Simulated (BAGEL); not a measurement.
**B3LYP/cc-pVDZ (density fitting with cc-pvqz-jkfit) run of AsF3 (arsenic trifluoride)**

Aim: the energy change on altering one bond length of AsF3 (arsenic trifluoride) at B3LYP/cc-pVDZ (density fitting with cc-pvqz-jkfit), from 2 runs. 

Program for the calculation: BAGEL 1.2.2.

4 further runs of the same task are left out: 3 that didn't finish, 1 set aside as unsound or not needed.

**Measured values to compare with.**

From NIST CCCBDB, for the gas: dipole moment 2.59 D.

The runs below are set against these values where they give the same quantity.

## Step 1: The molecule

AsF3: 4 atoms, total charge 0, spin state singlet. As SMILES, `F[As](F)F`. The coordinates come from a PBE0-D4/def2-TZVP relaxation.

Bond lengths: F1–As2 1.715 Å, As2–F3 1.715 Å, As2–F4 1.715 Å. Angles: F1–As2–F3 95.9°, F1–As2–F4 95.9°, F3–As2–F4 95.9°.

## Step 2: The energy at B3LYP/cc-pVDZ (density fitting with cc-pvqz-jkfit)

The input, dft.json:

```json
{ "bagel": [

{
  "title": "molecule",
  "basis": "cc-pvdz.json",
  "df_basis": "cc-pvqz-jkfit",
  "angstrom": "true",
  "geometry": [
    { "atom": "F", "xyz": [      -0.445870,       0.395590,       1.362650 ] },
    { "atom": "As", "xyz": [      -0.461950,      -0.457240,      -0.125630 ] },
    { "atom": "F", "xyz": [       1.203970,      -0.865930,      -0.112740 ] },
    { "atom": "F", "xyz": [      -0.296160,       0.927580,      -1.124280 ] }
  ]
},

{
  "title": "ks",
  "xc_func": "b3lyp"
},

{
  "title": "print",
  "file": "orbitals.molden",
  "orbitals": "true"
}

]}
```

The basis set cc-pVDZ is read from a file made from the Basis Set Exchange's data (not shown).

On the command line:

```sh
$ BAGEL_NUM_THREADS=1 BAGEL dft.json > dft.out
```

The program printed:

```text
* using 1 threads per process

  ===============================================================
  ===============================================================

  *** Geometry ***

  { "atom" : "F", "xyz" : [     -0.842572,      0.747557,      2.575035 ] },
  { "atom" : "As", "xyz" : [     -0.872959,     -0.864058,     -0.237406 ] },
  { "atom" : "F", "xyz" : [      2.275174,     -1.636371,     -0.213048 ] },
  { "atom" : "F", "xyz" : [     -0.559661,      1.752872,     -2.124581 ] },

  Number of auxiliary basis functions:      536

  Since a DF basis is specified, we compute 2- and 3-index integrals:
    o Being stored without compression. Storage requirement is 0.020 GB

  Number of basis functions:       69
  Number of electrons      :       60

    * METHOD: MOLECULE                             0.25

  *** Kohn-Sham DFT ***

    * Removing 5965 points whose weight is below 1.00e-10
    * Grid points: 53659

  === Nuclear Repulsion ===
   325.3400097067

       - DIIS with orbital gradients will be used.

  === KS iteration (b3lyp / cc-pvdz.json) ===
      0      -2511.45314323          0.18117827           0.24
      1      -2483.64140025          0.28712529           0.21
      2      -2500.97196098          0.17158226           0.20
      3      -2526.35817756          0.09728129           0.20
      4      -2535.00678996          0.02812964           0.20
      5      -2535.38812438          0.01309014           0.20
      6      -2535.48381434          0.00170442           0.21
      7      -2535.48517393          0.00036466           0.20
      8      -2535.48523764          0.00005422           0.20
      9      -2535.48523893          0.00002495           0.20
     10      -2535.48523931          0.00000293           0.20
     11      -2535.48523931          0.00000041           0.20
     12      -2535.48523931          0.00000013           0.21
     13      -2535.48523931          0.00000001           0.20
     14      -2535.48523931          0.00000001           0.20
     15      -2535.48523931          0.00000000           0.20
    * SCF iteration converged.

    * Permanent dipole moment:
           (    0.680224,     0.673324,     0.185014) a.u.

    * METHOD: KS                                   3.47

    * METHOD: PRINT                                0.01

  ===============================================================
```

Run time: 3.9 s. Hardware: 1 thread of Arm Neoverse V2, shared host; peak memory 0.23 GiB.

## Step 3: The distorted shape, same level

The input, dft.json:

```json
{ "bagel" : [

{
  "title" : "molecule",
  "basis" : "cc-pvdz.json",
  "df_basis" : "cc-pvqz-jkfit",
  "angstrom" : "true",
  "geometry" : [
    { "atom" : "F", "xyz" : [      -0.443458,       0.523517,       1.585896 ] },
    { "atom" : "As", "xyz" : [      -0.461950,      -0.457240,      -0.125630 ] },
    { "atom" : "F", "xyz" : [       1.203970,      -0.865930,      -0.112740 ] },
    { "atom" : "F", "xyz" : [      -0.296160,       0.927580,      -1.124280 ] }
  ]
},

{
  "title" : "ks",
  "xc_func" : "b3lyp"
},

{
  "title" : "print",
  "file" : "orbitals.molden",
  "orbitals" : "true"
}

]}
```

The basis set cc-pVDZ is read from a file made from the Basis Set Exchange's data (not shown).

On the command line:

```sh
$ BAGEL_NUM_THREADS=1 BAGEL dft.json > dft.out
```

The program printed:

```text
* using 1 threads per process

  ===============================================================
  ===============================================================

  *** Geometry ***

  { "atom" : "F", "xyz" : [     -0.838014,      0.989304,      2.996909 ] },
  { "atom" : "As", "xyz" : [     -0.872959,     -0.864058,     -0.237406 ] },
  { "atom" : "F", "xyz" : [      2.275174,     -1.636371,     -0.213048 ] },
  { "atom" : "F", "xyz" : [     -0.559661,      1.752872,     -2.124581 ] },

  Number of auxiliary basis functions:      536

  Since a DF basis is specified, we compute 2- and 3-index integrals:
    o Being stored without compression. Storage requirement is 0.020 GB

  Number of basis functions:       69
  Number of electrons      :       60

    * METHOD: MOLECULE                             0.26

  *** Kohn-Sham DFT ***

    * Removing 5692 points whose weight is below 1.00e-10
    * Grid points: 53932

  === Nuclear Repulsion ===
   310.9797114174

       - DIIS with orbital gradients will be used.

  === KS iteration (b3lyp / cc-pvdz.json) ===
      0      -2503.05349741          0.16446692           0.26
      1      -2411.94775922          0.30658062           0.21
      2      -2499.83402176          0.12766444           0.21
      3      -2485.80228721          0.18689338           0.21
      4      -2532.10113470          0.05692206           0.21
      5      -2535.05384653          0.02785221           0.21
      6      -2535.10892755          0.02079234           0.21
      7      -2535.40692048          0.00939085           0.21
      8      -2535.46889493          0.00084646           0.20
      9      -2535.46930825          0.00022715           0.20
     10      -2535.46932560          0.00012727           0.21
     11      -2535.46933438          0.00003884           0.21
     12      -2535.46933526          0.00000649           0.21
     13      -2535.46933528          0.00000117           0.21
     14      -2535.46933528          0.00000044           0.21
     15      -2535.46933528          0.00000039           0.21
     16      -2535.46933528          0.00000004           0.21
     17      -2535.46933528          0.00000004           0.20
     18      -2535.46933528          0.00000002           0.21
     19      -2535.46933528          0.00000001           0.21
    * SCF iteration converged.

    * Permanent dipole moment:
           (    0.657829,     0.898276,     0.617088) a.u.

    * METHOD: KS                                   4.39

    * METHOD: PRINT                                0.01

  ===============================================================
```

It took 5.1 s on 1 thread of Arm Neoverse V2, shared host; peak memory 0.24 GiB.

## Step 4: Results

At B3LYP/cc-pVDZ (density fitting with cc-pvqz-jkfit):

```
                                                          quantity           value
                                         first shape: total energy  -2535.48524 Eh
                                        first shape: dipole moment          2.48 D
                                          first shape: HOMO energy        -9.32 eV
                                          first shape: LUMO energy        -0.81 eV
                                        first shape: HOMO–LUMO gap         8.51 eV
                                     distorted shape: total energy  -2535.46934 Eh
                                    distorted shape: dipole moment          3.24 D
                                      distorted shape: HOMO energy        -9.45 eV
                                      distorted shape: LUMO energy        -1.98 eV
                                    distorted shape: HOMO–LUMO gap         7.48 eV
energy change with the F1–As2 bond stretched from 1.715 to 1.973 Å        0.433 eV
```

With the F1–As2 bond stretched from 1.715 to 1.973 Å the energy rises by 0.43 eV (41.8 kJ/mol). The first shape isn't relaxed at this level, so the change isn't measured from a minimum. The measured dipole moment is 2.59 D (NIST CCCBDB); the computed value is 0.11 D (4 %) too low.
